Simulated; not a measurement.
# SiAs+ (singlet): from Hartree-Fock to the top rungs at distance Si1–As2 = 3.224 Å, cc-pVDZ

Aim: climb from Hartree-Fock through coupled cluster and multireference methods for SiAs+ (singlet) at one geometry and basis, and see what each rung misses.

Program: an electronic-structure code, Gaussian basis. Level of theory: cc-pVDZ, core rule «outside noble gas», up to 19 orbitals frozen. These are calculated values, not measurements.

Plan: UHF; CCSD(T) on RHF; CCSD(T) on UHF; BCCD(T) on RHF; CISD; CCSDT(Q) on RHF; CCSDT(Q) on UHF; CCSDTQ on RHF; CASSCF and MRCISD+Q, 2 electrons in 2 orbitals; CASSCF and NEVPT2, 2 electrons in 2 orbitals; CASSCF and MRCISD+Q, 8 electrons in 8 orbitals; CASSCF and NEVPT2, 8 electrons in 8 orbitals.

26 further runs of the same task are left out: 3 for a known fault of the program, 19 that didn't finish, 4 set aside as unsound or not needed.

## (1) The geometry

The geometry derives from a PBE0/def2-TZVP stationary point (not a proven minimum). One bond is set to the value named and the two fragments are kept rigid. No spin-orbit coupling is included. The filled d shell of As may be among the frozen orbitals whatever the setting's name suggests; the logs give the count.

2 atoms, charge 1, spin multiplicity 1.

Atoms are counted from 1 here; the program's logs count them from 0.

No contacts short enough for the rule that draws bonds.

In the tables R marks a restricted determinant and U an unrestricted one; 'pair' is the active space of 2 electrons in 2 orbitals; 'valence' is the active space of 8 electrons in 8 orbitals; energies count from the table's Hartree-Fock row.

## (2) UHF

The input, in.yaml:

```yaml
crystal:
  periodic: [false, false, false]
  atoms:
    - {symbol: Si, position_ang: [0.000000, 0.000000, 0.000000]}
    - {symbol: As, position_ang: [0.000000, 0.000000, 3.224000]}
basis:
  gaussian: {orbitals: cc-pVDZ}
total_charge: 1
magnetization: {spin_polarized: true, initial_magnetization: 0}
hamiltonian: {xc: hf}
output: {orbitals: {seedname: orbitals}}
```

Run with:

```
> dft run in.yaml --threads 1 --pin off --events-out ev --progress --plain --max-ram 2393MiB
```

Log:

```text
Functional definition: HF
  name "HF"
  cite "Fock, Z. Phys. 61, 126 (1930) doi:10.1007/BF01340294"
  parent pbe
  exchange = exact_x
  correlation = 0
514 factors; integrals over basis functions are off by at most 9.1e-4 eV
mean field evaluation 1: about -68641.8886 eV, gradient 1.3e1 eV
mean field evaluation 2: about -68641.8892 eV, gradient 1.3e1 eV
mean field evaluation 4: about -68644.5851 eV, gradient 1.8e0 eV
mean field evaluation 8: about -68644.9013 eV, gradient 7.8e-1 eV
mean field evaluation 16: about -68645.1532 eV, gradient 1.5e0 eV
mean field evaluation 32: about -68646.7943 eV, gradient 2.5e-1 eV
mean field evaluation 64: about -68645.8372 eV, gradient 1.3e0 eV
mean field evaluation 96: about -68645.4346 eV, gradient 5.8e-5 eV
mean field evaluation 128: about -68646.9098 eV, gradient 2.1e-1 eV
mean field evaluation 160: about -68646.8739 eV, gradient 2.9e-1 eV
mean field evaluation 192: about -68647.0643 eV, gradient 8.6e-1 eV
mean field evaluation 224: about -68646.8097 eV, gradient 1.9e-1 eV
mean field evaluation 256: about -68646.6801 eV, gradient 1.5e0 eV
mean field evaluation 288: about -68646.3050 eV, gradient 8.0e-1 eV
mean field evaluation 320: about -68646.1271 eV, gradient 2.8e0 eV
mean field evaluation 352: about -68646.8135 eV, gradient 4.4e-3 eV
mean field evaluation 384: about -68644.9156 eV, gradient 5.0e-6 eV
mean field -68647.08250224 eV, -2522.7337512936 hartree, gradient 4.1e-6 eV, S^2 2.033934; 13 other end points of the search recorded, 0 dependent functions left out
reference -68647.08250224 eV, -2522.7337512936 hartree; 23, 23 occupied and 22, 22 virtual orbitals, 514 factors
Total energy: -68647.08250224 eV, -2522.7337512936 hartree
```

Run time: 5.5 s. Hardware: 1 thread of Arm Neoverse V2, shared host.

From the report: ⟨S²⟩ of the determinant 2.034 (pure singlet: 0.00). The determinant is far from a pure spin state, so its energy mixes those of several spin states (harmless only where they are near-degenerate, as at dissociation).

The unrestricted solution breaks the spin symmetry, so the restricted determinant is unstable here.

## (3) CCSD(T) on RHF

in.yaml: that of step 2 with these lines changed.

```diff
@@ -8,4 +8,3 @@
 total_charge: 1
-magnetization: {spin_polarized: true, initial_magnetization: 0}
-hamiltonian: {xc: hf}
-output: {orbitals: {seedname: orbitals}}
+magnetization: {spin_polarized: false}
+correlation: {method: ccsd_t, electrons: outside_noble_gas}
```

Launched as before.

Log, cut to the lines that bear on the results:

```text
Functional definition: HF
  name "HF"
  cite "Fock, Z. Phys. 61, 126 (1930) doi:10.1007/BF01340294"
  parent pbe
[...]
514 factors; integrals over basis functions are off by at most 9.1e-4 eV
[...]
mean field -68644.91563015 eV, -2522.6541202131 hartree, gradient 1.9e-6 eV, S^2 0.000000; 7 other end points of the search recorded, 0 dependent functions left out; unrestricted orbitals would lower it
[...]
determinant -68644.91563015 eV, -2522.6541202131 hartree, with singles and doubles -68649.97189542 eV, -2522.8399345343 hartree
determinant -68642.56000810 eV, -2522.5675526995 hartree, with singles and doubles -68647.91716405 eV, -2522.7644245494 hartree
unrestricted determinant -68647.08250224 eV, -2522.7337512936 hartree, S^2 2.0339
19 core orbitals not correlated: weight in the atoms' cores, before any rotation towards them, 1.000 or more for the frozen orbitals, at most 0.000 for the correlated occupied ones
reference -68644.91563015 eV, -2522.6541202131 hartree; 4, 4 occupied and 22, 22 virtual orbitals, 514 factors
second order -3.57080670 eV of doubles, -0.00000000 eV of singles
cycle   1  -5.05691014 eV  change   -6.4e-4 eV  update   2.2e-2
[...]
cycle  16  -5.09505136 eV  change   -5.2e-6 eV  update   6.8e-6
perturbative correction -0.55955343 eV, -0.0205632093 hartree
Total energy: -68650.57023494 eV, -2522.8619231063 hartree
```

Wall time 9 s (1 thread of Arm Neoverse V2, shared host).

From the report: correlation -5.6546 eV; T1 0.159; largest double amplitude 0.22.

## (4) CCSD(T) on UHF

in.yaml: that of step 3 with these lines changed.

```diff
@@ -8,3 +8,3 @@
 total_charge: 1
-magnetization: {spin_polarized: false}
+magnetization: {spin_polarized: true, initial_magnetization: 0}
 correlation: {method: ccsd_t, electrons: outside_noble_gas}
```

The command is unchanged.

Log, cut to the lines that bear on the results:

```text
Functional definition: HF
  name "HF"
  cite "Fock, Z. Phys. 61, 126 (1930) doi:10.1007/BF01340294"
  parent pbe
[...]
514 factors; integrals over basis functions are off by at most 9.1e-4 eV
[...]
mean field -68647.08250224 eV, -2522.7337512936 hartree, gradient 1.5e-6 eV, S^2 2.033934; 43 other end points of the search recorded, 0 dependent functions left out
determinant -68647.08250224 eV, -2522.7337512936 hartree, with singles and doubles -68650.60000882 eV, -2522.8630172761 hartree
determinant -68646.81301854 eV, -2522.7238479504 hartree, with singles and doubles -68650.35476630 eV, -2522.8540047798 hartree
determinant -68646.74531787 eV, -2522.7213599964 hartree, with singles and doubles -68650.26982091 eV, -2522.8508830944 hartree
determinant -68646.68696627 eV, -2522.7192156147 hartree, with singles and doubles -68650.67651901 eV, -2522.8658289739 hartree
[...]
determinant -68646.35468767 eV, -2522.7070046013 hartree, with singles and doubles -68650.78908543 eV, -2522.8699657134 hartree
determinant -68645.71130228 eV, -2522.6833606244 hartree, with singles and doubles -68650.60309668 eV, -2522.8631307530 hartree
19 core orbitals not correlated: weight in the atoms' cores, before any rotation towards them, 1.000 or more for the frozen orbitals, at most 0.000 for the correlated occupied ones
reference -68646.35468767 eV, -2522.7070046014 hartree; 4, 4 occupied and 22, 22 virtual orbitals, 514 factors
second order -3.06220047 eV of doubles, -0.00000000 eV of singles
cycle   1  -4.43439865 eV  change   -8.8e-7 eV  update   1.1e-5
[...]
cycle   3  -4.43439475 eV  change    1.1e-6 eV  update   2.1e-6
perturbative correction -0.34417215 eV, -0.0126480933 hartree
WARN: the results are in doubt because among natural orbitals the method converges to other amplitudes
Total energy: -68651.13325456 eV, -2522.8826136958 hartree
In doubt: among natural orbitals the method converges to other amplitudes
```

It took 36 s on 1 thread of Arm Neoverse V2, shared host.

From the report: ⟨S²⟩ of the determinant 1.021 (pure singlet: 0.00); correlation -4.7786 eV; T1 0.068; largest double amplitude 0.26. The determinant is far from a pure spin state, so its energy mixes those of several spin states (harmless only where they are near-degenerate, as at dissociation). The program marks this result as in doubt; its last lines say why.

## (5) BCCD(T) on RHF

in.yaml: that of step 4 with these lines changed.

```diff
@@ -8,3 +8,3 @@
 total_charge: 1
-magnetization: {spin_polarized: true, initial_magnetization: 0}
-correlation: {method: ccsd_t, electrons: outside_noble_gas}
+magnetization: {spin_polarized: false}
+correlation: {method: bccd_t, electrons: outside_noble_gas}
```

Same command.

Log, cut to the lines that bear on the results:

```text
Functional definition: HF
  name "HF"
  cite "Fock, Z. Phys. 61, 126 (1930) doi:10.1007/BF01340294"
  parent pbe
[...]
514 factors; integrals over basis functions are off by at most 9.1e-4 eV
[...]
mean field -68644.91563015 eV, -2522.6541202131 hartree, gradient 1.9e-6 eV, S^2 0.000000; 7 other end points of the search recorded, 0 dependent functions left out; unrestricted orbitals would lower it
[...]
determinant -68644.91563015 eV, -2522.6541202131 hartree, with singles and doubles -68649.97189542 eV, -2522.8399345343 hartree
determinant -68642.56000810 eV, -2522.5675526995 hartree, with singles and doubles -68647.91716405 eV, -2522.7644245494 hartree
unrestricted determinant -68647.08250224 eV, -2522.7337512936 hartree, S^2 2.0339
19 core orbitals not correlated: weight in the atoms' cores, before any rotation towards them, 1.000 or more for the frozen orbitals, at most 0.000 for the correlated occupied ones
reference -68644.91563015 eV, -2522.6541202131 hartree; 4, 4 occupied and 22, 22 virtual orbitals, 514 factors
second order -3.57080670 eV of doubles, -0.00000000 eV of singles
cycle   1  -4.80323723 eV  change    2.5e-1 eV  update   1.5e-1
[...]
cycle  21  -4.97950766 eV  change   -7.6e-7 eV  update   2.6e-6
perturbative correction -0.65129570 eV, -0.0239346754 hartree
Total energy: -68650.54643350 eV, -2522.8610484196 hartree
```

It took 9 s on 1 thread of Arm Neoverse V2, shared host.

From the report: correlation -5.6308 eV; largest double amplitude 0.33.

## (6) CISD

in.yaml: that of step 5 with these lines changed.

```diff
@@ -8,3 +8,2 @@
 total_charge: 1
-magnetization: {spin_polarized: false}
-correlation: {method: bccd_t, electrons: outside_noble_gas}
+correlation: {active_space: {ras: {orbitals: [4, 0, 22], electrons: 8, max_holes: 2, max_particles: 2}, fixed_orbitals: true}}
```

The command is unchanged.

Log:

```text
Functional definition: HF
  name "HF"
  cite "Fock, Z. Phys. 61, 126 (1930) doi:10.1007/BF01340294"
  parent pbe
  exchange = exact_x
  correlation = 0
514 factors; integrals over basis functions are off by at most 9.1e-4 eV
mean field evaluation 1: about -68641.8886 eV, gradient 1.9e1 eV
mean field evaluation 2: about -68641.8892 eV, gradient 1.9e1 eV
mean field evaluation 4: about -68644.5851 eV, gradient 2.5e0 eV
mean field evaluation 8: about -68644.9013 eV, gradient 1.1e0 eV
mean field evaluation 16: about -68644.9156 eV, gradient 1.9e-6 eV
mean field evaluation 32: about -68644.8451 eV, gradient 2.3e0 eV
mean field evaluation 64: about -68642.7597 eV, gradient 1.4e0 eV
mean field evaluation 96: about -68644.9175 eV, gradient 2.8e-1 eV
mean field -68644.91563015 eV, -2522.6541202131 hartree, gradient 1.9e-6 eV, S^2 0.000000; 7 other end points of the search recorded, 0 dependent functions left out
reference -68644.91563015 eV, -2522.6541202131 hartree; 23, 23 occupied and 22, 22 virtual orbitals, 514 factors
state -68649.32899415 eV, -2522.8163083485 hartree
Total energy: -68649.32899415 eV, -2522.8163083485 hartree
```

It took 1.6 s on 1 thread of Arm Neoverse V2, shared host.

From the report: 2,923 determinants.

## (7) CCSDT(Q) on RHF

in.yaml: that of step 6 with these lines changed.

```diff
@@ -8,2 +8,3 @@
 total_charge: 1
-correlation: {active_space: {ras: {orbitals: [4, 0, 22], electrons: 8, max_holes: 2, max_particles: 2}, fixed_orbitals: true}}
+magnetization: {spin_polarized: false}
+correlation: {method: ccsdt_q, electrons: outside_noble_gas}
```

The command is unchanged.

Log, cut to the lines that bear on the results:

```text
Functional definition: HF
  name "HF"
  cite "Fock, Z. Phys. 61, 126 (1930) doi:10.1007/BF01340294"
  parent pbe
[...]
846 factors; integrals over basis functions are off by at most 1.4e-7 eV
[...]
mean field -68644.91563943 eV, -2522.6541205540 hartree, gradient 2.7e-6 eV, S^2 0.000000; 7 other end points of the search recorded, 0 dependent functions left out; unrestricted orbitals would lower it
[...]
determinant -68644.91563943 eV, -2522.6541205540 hartree, with singles and doubles -68649.97189517 eV, -2522.8399345252 hartree
determinant -68642.56004094 eV, -2522.5675539062 hartree, with singles and doubles -68647.91722897 eV, -2522.7644269349 hartree
unrestricted determinant -68647.08251888 eV, -2522.7337519050 hartree, S^2 2.0339
19 core orbitals not correlated: weight in the atoms' cores, before any rotation towards them, 1.000 or more for the frozen orbitals, at most 0.000 for the correlated occupied ones
reference -68644.91563943 eV, -2522.6541205540 hartree; 4, 4 occupied and 22, 22 virtual orbitals, 846 factors
second order -3.57083565 eV of doubles, -0.00000000 eV of singles
cycle   1  -4.29562519 eV  change   -7.2e-1 eV  update   1.4e-1
[...]
cycle  43  -5.72793212 eV  change   -1.1e-7 eV  update   5.5e-7
perturbative correction -0.59713699 eV, -0.0219443797 hartree
WARN: the results are in doubt because among natural orbitals full CI differs from the method by +0.155 eV
Total energy: -68651.24070854 eV, -2522.8865625564 hartree
In doubt: among natural orbitals full CI differs from the method by +0.155 eV
```

It took 11 s on 1 thread of Arm Neoverse V2, shared host.

From the report: correlation -6.3251 eV; T1 0.250; largest double amplitude 0.53. The program marks this result as in doubt; its last lines say why.

## (8) CCSDT(Q) on UHF

in.yaml: that of step 7 with these lines changed.

```diff
@@ -8,3 +8,3 @@
 total_charge: 1
-magnetization: {spin_polarized: false}
+magnetization: {spin_polarized: true, initial_magnetization: 0}
 correlation: {method: ccsdt_q, electrons: outside_noble_gas}
```

Same command.

Log, cut to the lines that bear on the results:

```text
Functional definition: HF
  name "HF"
  cite "Fock, Z. Phys. 61, 126 (1930) doi:10.1007/BF01340294"
  parent pbe
[...]
846 factors; integrals over basis functions are off by at most 1.4e-7 eV
[...]
mean field -68647.08251888 eV, -2522.7337519051 hartree, gradient 1.8e-6 eV, S^2 2.033934; 44 other end points of the search recorded, 0 dependent functions left out
determinant -68647.08251888 eV, -2522.7337519051 hartree, with singles and doubles -68650.60003296 eV, -2522.8630181633 hartree
determinant -68646.81304737 eV, -2522.7238490096 hartree, with singles and doubles -68650.35480428 eV, -2522.8540061755 hartree
determinant -68646.74534727 eV, -2522.7213610771 hartree, with singles and doubles -68650.26985817 eV, -2522.8508844634 hartree
determinant -68646.68698449 eV, -2522.7192162845 hartree, with singles and doubles -68650.67654436 eV, -2522.8658299053 hartree
[...]
determinant -68646.35469944 eV, -2522.7070050340 hartree, with singles and doubles -68650.78910886 eV, -2522.8699665743 hartree
determinant -68645.71131856 eV, -2522.6833612229 hartree, with singles and doubles -68650.60311792 eV, -2522.8631315334 hartree
19 core orbitals not correlated: weight in the atoms' cores, before any rotation towards them, 1.000 or more for the frozen orbitals, at most 0.000 for the correlated occupied ones
reference -68646.35469945 eV, -2522.7070050344 hartree; 4, 4 occupied and 22, 22 virtual orbitals, 846 factors
second order -3.06223101 eV of doubles, -0.00000000 eV of singles
cycle   1  -3.76820926 eV  change   -7.1e-1 eV  update   1.2e-1
[...]
cycle  42  -5.09238375 eV  change    5.7e-7 eV  update   1.8e-7
perturbative correction -0.09071719 eV, -0.0033337954 hartree
WARN: the results are in doubt because among natural orbitals full CI differs from the method by +0.973 eV
Total energy: -68651.53780040 eV, -2522.8974804810 hartree
In doubt: among natural orbitals full CI differs from the method by +0.973 eV
```

It took 51 s on 1 thread of Arm Neoverse V2, shared host.

From the report: ⟨S²⟩ of the determinant 1.021 (pure singlet: 0.00); correlation -5.1831 eV; T1 0.070; largest double amplitude 0.71. The determinant is far from a pure spin state, so its energy mixes those of several spin states (harmless only where they are near-degenerate, as at dissociation). Mind the lines of doubt at the end of the log.

## (9) CCSDTQ on RHF

in.yaml: that of step 8 with these lines changed.

```diff
@@ -8,3 +8,3 @@
 total_charge: 1
-magnetization: {spin_polarized: true, initial_magnetization: 0}
-correlation: {method: ccsdt_q, electrons: outside_noble_gas}
+magnetization: {spin_polarized: false}
+correlation: {method: ccsdtq, electrons: outside_noble_gas}
```

Same command.

Log, cut to the lines that bear on the results:

```text
Functional definition: HF
  name "HF"
  cite "Fock, Z. Phys. 61, 126 (1930) doi:10.1007/BF01340294"
  parent pbe
[...]
846 factors; integrals over basis functions are off by at most 1.4e-7 eV
[...]
mean field -68644.91563943 eV, -2522.6541205540 hartree, gradient 2.7e-6 eV, S^2 0.000000; 7 other end points of the search recorded, 0 dependent functions left out; unrestricted orbitals would lower it
[...]
determinant -68644.91563943 eV, -2522.6541205540 hartree, with singles and doubles -68649.97189517 eV, -2522.8399345252 hartree
determinant -68642.56004094 eV, -2522.5675539062 hartree, with singles and doubles -68647.91722897 eV, -2522.7644269349 hartree
unrestricted determinant -68647.08251888 eV, -2522.7337519050 hartree, S^2 2.0339
19 core orbitals not correlated: weight in the atoms' cores, before any rotation towards them, 1.000 or more for the frozen orbitals, at most 0.000 for the correlated occupied ones
reference -68644.91563943 eV, -2522.6541205540 hartree; 4, 4 occupied and 22, 22 virtual orbitals, 846 factors
second order -3.57083565 eV of doubles, -0.00000000 eV of singles
cycle   1  -4.29562519 eV  change   -7.2e-1 eV  update   1.4e-1
[...]
cycle   2  -5.85110819 eV  change   -3.3e-8 eV  update   5.5e-7
WARN: these amplitudes may be one of several solutions (largest doubles amplitude 0.91, level shift 0.00 eV)
Total energy: -68650.76674761 eV, -2522.8691448138 hartree
```

It took 80 s on 1 thread of Arm Neoverse V2, shared host; peak memory 0.31 GiB.

From the report: correlation -5.8511 eV; T1 0.213; largest double amplitude 0.91. The report flags that the cluster equations may have other roots.

## (10) CASSCF and MRCISD+Q, 2 electrons in 2 orbitals

in.yaml: that of step 9 with these lines changed.

```diff
@@ -8,3 +8,2 @@
 total_charge: 1
-magnetization: {spin_polarized: false}
-correlation: {method: ccsdtq, electrons: outside_noble_gas}
+correlation: {method: fic_mrcisd_q, electrons: outside_noble_gas, active_space: {window: {electrons: 2, orbitals: 2}}}
```

The command is unchanged.

Log, cut to the lines that bear on the results:

```text
Functional definition: HF
  name "HF"
  cite "Fock, Z. Phys. 61, 126 (1930) doi:10.1007/BF01340294"
  parent pbe
[...]
514 factors; integrals over basis functions are off by at most 9.1e-4 eV
[...]
mean field -68644.91563015 eV, -2522.6541202131 hartree, gradient 1.9e-6 eV, S^2 0.000000; 7 other end points of the search recorded, 0 dependent functions left out; unrestricted orbitals would lower it
reference -68644.91563015 eV, -2522.6541202131 hartree; 23, 23 occupied and 22, 22 virtual orbitals, 514 factors
state -68646.17080825 eV, -2522.7002471575 hartree
contracted CI cycle   1: correlation 0.00000000 eV, 0.0000000000 hartree, residual 1.17e1 eV
contracted CI cycle   2: correlation -3.70058283 eV, -0.1359939106 hartree, residual 2.07e0 eV
contracted CI cycle   3: correlation -3.84223561 eV, -0.1411995545 hartree, residual 7.84e-1 eV
[...]
contracted CI cycle   7: correlation -4.17761057 eV, -0.1535243568 hartree, residual 8.09e-2 eV
contracted CI cycle   8: correlation -4.17783019 eV, -0.1535324276 hartree, residual 2.69e-2 eV
contracted CI cycle   9: correlation -4.17785571 eV, -0.1535333655 hartree, residual 9.80e-3 eV
contracted CI cycle  10: correlation -4.17785932 eV, -0.1535334982 hartree, residual 4.66e-3 eV
contracted CI cycle  11: correlation -4.17786025 eV, -0.1535335325 hartree, residual 2.17e-3 eV
contracted CI cycle  12: correlation -4.17786042 eV, -0.1535335386 hartree, residual 7.17e-4 eV
contracted CI cycle  13: correlation -4.17786044 eV, -0.1535335392 hartree, residual 2.81e-4 eV
state -68645.49661408 eV, -2522.6754709788 hartree; corrected -68650.50792419 eV, -2522.8596332283 hartree
state -68646.17080825 eV, -2522.7002471575 hartree; corrected -68650.58132464 eV, -2522.8623306452 hartree
the orbitals are reached from a further start. From the first start the search ends at -68645.76076446 eV, -2522.6851783262 hartree
Total energy: -68650.58132464 eV, -2522.8623306452 hartree
```

Run time: 6 s. Hardware: 1 thread of Arm Neoverse V2, shared host.

From the report: 4 determinants; active occupations 1.31, 0.69.

[end of part 1 of 2]
